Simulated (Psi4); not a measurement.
**wB97M-V/6-31G(d) (spherical functions) run of C2H5Br (bromoethane)**

Aim: the vertical ionisation energy of C2H5Br (bromoethane) at wB97M-V/6-31G* (spherical functions), from 2 runs. 

The results are computed with Psi4 1.11.

6 further runs of the same task are left out: 6 set aside as unsound or not needed.

**Experimental background.**

NIST CCCBDB quotes, for the gas: dipole moment 2.03 D.

How close the calculation comes is told below.

**1. The system as given**

C2H5Br has 8 atoms, charge 0, and is taken as a singlet. SMILES: `CCBr`. Geometry: relaxed at PBE0-D4/def2-TZVP.

Bond lengths: C1–C2 1.506 Å, C2–Br3 1.950 Å, C1–H4 1.095 Å, C1–H5 1.091 Å, C1–H6 1.091 Å, C2–H7 1.088 Å, C2–H8 1.088 Å. Some angles: C1–C2–Br3 111.6°, C1–C2–H7 112.5°, C1–C2–H8 112.5°, Br3–C2–H7 105.3°, Br3–C2–H8 105.3°, C2–C1–H4 109.4°, C2–C1–H5 111.3°, C2–C1–H6 111.3°, H7–C2–H8 109.2°, H4–C1–H5 108.3°.

**2. A single-point energy at wB97M-V/6-31G(d) (spherical functions)**

The input, job.py:

```python
import psi4

psi4.set_memory('1600 MB')
psi4.set_num_threads(1)
psi4.set_output_file('psi4.out', False)

m = psi4.geometry("""
0 1
C
C 1 1.505599
Br 2 1.950126 1 111.57076
H 1 1.094599 2 109.36859 3 179.99616
H 1 1.090816 4 108.26178 2 121.38375
H 1 1.090824 5 108.33127 4 -117.19082
H 2 1.088071 1 112.48287 5 -57.6582
H 2 1.088063 7 109.17767 1 125.60797
symmetry c1
no_reorient
no_com
""")

psi4.set_options({
    'basis': '6-31G*',
    'puream': True,
    'e_convergence': 1e-09,
    'd_convergence': 1e-08,
    'scf_type': 'pk',
    'dft_radial_points': 99,
    'dft_spherical_points': 590,
})

result = psi4.energy('WB97M-V', molecule=m)
print('E =', round(result, 9))
```

Run with:

```
python job.py
```

psi4.out:

```text
[...]
  Running in c1 symmetry.
[...]
  Nuclear repulsion =  164.590843058370780
[...]
  Multiplicity = 1
[...]
  Nalpha       = 26
  Nbeta        = 26
[...]
    Number of basis functions: 70
[...]
   @RKS iter   1: -2652.57242400621362   -1.66198e+00   1.97328e-02 ADIIS/DIIS
[...]
   @RKS iter  11: -2652.87349336268380   -1.13687e-11   8.80468e-09 DIIS
[...]
    Orbital Energies [Eh]
    ---------------------
    Doubly Occupied:
       1A   -483.458218     2A    -62.806931     3A    -56.497646
       4A    -56.494395     5A    -56.494383     6A    -10.408204
       7A    -10.354921     8A     -8.890462     9A     -6.676723
      10A     -6.664109    11A     -6.664028    12A     -2.737244
      13A     -2.733675    14A     -2.733608    15A     -2.723843
      16A     -2.723842    17A     -0.943271    18A     -0.848767
      19A     -0.732505    20A     -0.581315    21A     -0.547953
      22A     -0.505549    23A     -0.472276    24A     -0.443783
      25A     -0.368115    26A     -0.367034
[...]
  @RKS Final Energy: -2652.87349336268380
   => Energetics <=
    Nuclear Repulsion Energy =            164.5908430583707798
    One-Electron Energy =               -4014.8998158711156066
    Two-Electron Energy =                1278.9107317270877502
    DFT Exchange-Correlation Energy =     -81.6875637712076070
    Empirical Dispersion Energy =           0.0000000000000000
    VV10 Nonlocal Energy =                  0.2123114941807671
    Total Energy =                      -2652.8734933626838028
[...]
 Multipole Moments:
 ------------------------------------------------------------------------------------
     Multipole            Electronic (a.u.)      Nuclear  (a.u.)        Total (a.u.)
 ------------------------------------------------------------------------------------
 L = 1.  Multiply by 2.5417464519 to convert [e a0] to [Debye]
 Dipole X            :          0.0000530           -0.0000698           -0.0000168
 Dipole Y            :        -10.4858651           11.2749704            0.7891053
 Dipole Z            :          9.0198200           -9.4125283           -0.3927083
 Magnitude           :                                                    0.8814233
[...]
```

On the terminal:

```text
E = -2652.873493363
```

Run time: 84 s. Hardware: 1 thread of Intel Xeon 6975P-C (Granite Rapids), shared host; peak memory 1.2 GiB.

**3. The doublet cation at the same level**

The input, c2h5br.dat:

```
memory 1.6 GB

molecule system {
  1 2
  C
  C 1 1.505599
  Br 2 1.950126 1 111.57076
  H 1 1.094599 2 109.36859 3 179.99616
  H 1 1.090816 4 108.26178 2 121.38375
  H 1 1.090824 5 108.33127 4 -117.19082
  H 2 1.088071 1 112.48287 5 -57.6582
  H 2 1.088063 7 109.17767 1 125.60797
  symmetry c1
  no_reorient
  no_com
}

set basis 6-31G*
set reference uks
set puream true
set e_convergence 1e-09
set d_convergence 1e-08
set scf_type pk
set dft_radial_points 99
set dft_spherical_points 590
set maxiter 200

result, w = energy("wb97m-v", return_wfn=True)
print_variables()
```

Run with:

```
psi4 c2h5br.dat c2h5br.out -n 1
```

c2h5br.out:

```text
[...]
  Running in c1 symmetry.
[...]
  Nuclear repulsion =  164.590843058370780
[...]
  Multiplicity = 2
[...]
  Nalpha       = 26
  Nbeta        = 25
[...]
    Number of basis functions: 70
[...]
   @UKS iter   1: -2652.25094982221299   -1.34051e+00   1.87739e-02 ADIIS/DIIS
[...]
   @UKS iter  19: -2652.49393178693936   -1.86446e-11   9.88858e-09 DIIS
[...]
   @S^2 Observed:                7.523603816E-01
[...]
    Orbital Energies [Eh]
    ---------------------
    Alpha Occupied:
       1A   -483.808229     2A    -63.154342     3A    -56.847978
       4A    -56.843386     5A    -56.840379     6A    -10.649824
       7A    -10.542973     8A     -9.237743     9A     -7.026871
      10A     -7.016127    11A     -7.004488    12A     -3.087894
      13A     -3.086542    14A     -3.077567    15A     -3.069820
      16A     -3.068463    17A     -1.241344    18A     -1.096474
      19A     -0.956325    20A     -0.817783    21A     -0.784719
      22A     -0.732971    23A     -0.713836    24A     -0.674504
      25A     -0.662732    26A     -0.659086
    Alpha Virtual:
[...]
  @UKS Final Energy: -2652.49393178693936
   => Energetics <=
    Nuclear Repulsion Energy =            164.5908430583707798
    One-Electron Energy =               -3999.4293687347867490
    Two-Electron Energy =                1263.6652162302739271
    DFT Exchange-Correlation Energy =     -81.5305934318599697
    Empirical Dispersion Energy =           0.0000000000000000
    VV10 Nonlocal Energy =                  0.2099710910623401
    Total Energy =                      -2652.4939317869393562
[...]
 Multipole Moments:
 ------------------------------------------------------------------------------------
     Multipole            Electronic (a.u.)      Nuclear  (a.u.)        Total (a.u.)
 ------------------------------------------------------------------------------------
 L = 1.  Multiply by 2.5417464519 to convert [e a0] to [Debye]
 Dipole X            :          0.0000292           -0.0000698           -0.0000407
 Dipole Y            :        -10.4007975           11.2749704            0.8741728
 Dipole Z            :          9.1528800           -9.4125283           -0.2596483
 Magnitude           :                                                    0.9119185
[...]
```

It took 2.4 min on 1 thread of Intel Xeon 6975P-C (Granite Rapids), shared host; peak memory 1.2 GiB.

**4. Summary of results**

At wB97M-V/6-31G* (spherical functions):

```
                                          quantity           value
                      singlet C2H5Br: total energy  -2652.87349 Eh
                     singlet C2H5Br: dipole moment          2.24 D
                       singlet C2H5Br: HOMO energy        -9.99 eV
                       singlet C2H5Br: LUMO energy         2.52 eV
                     singlet C2H5Br: HOMO–LUMO gap        12.51 eV
                      doublet cation: total energy  -2652.49393 Eh
doublet cation: HOMO energy (highest over α and β)       -17.61 eV
 doublet cation: LUMO energy (lowest over α and β)       -10.60 eV
                              doublet cation: ⟨S²⟩           0.752
vertical ionisation energy (to the doublet cation)       10.328 eV
```

**Reading.** The vertical ionisation energy comes to 10.33 eV (238 kcal/mol). The negative HOMO energy of the first species, 9.99 eV, lies 0.34 eV below that difference. At wB97M-V/6-31G*: The measured dipole moment is 2.03 D (NIST CCCBDB); the computed value is 0.21 D (10 %) too high.
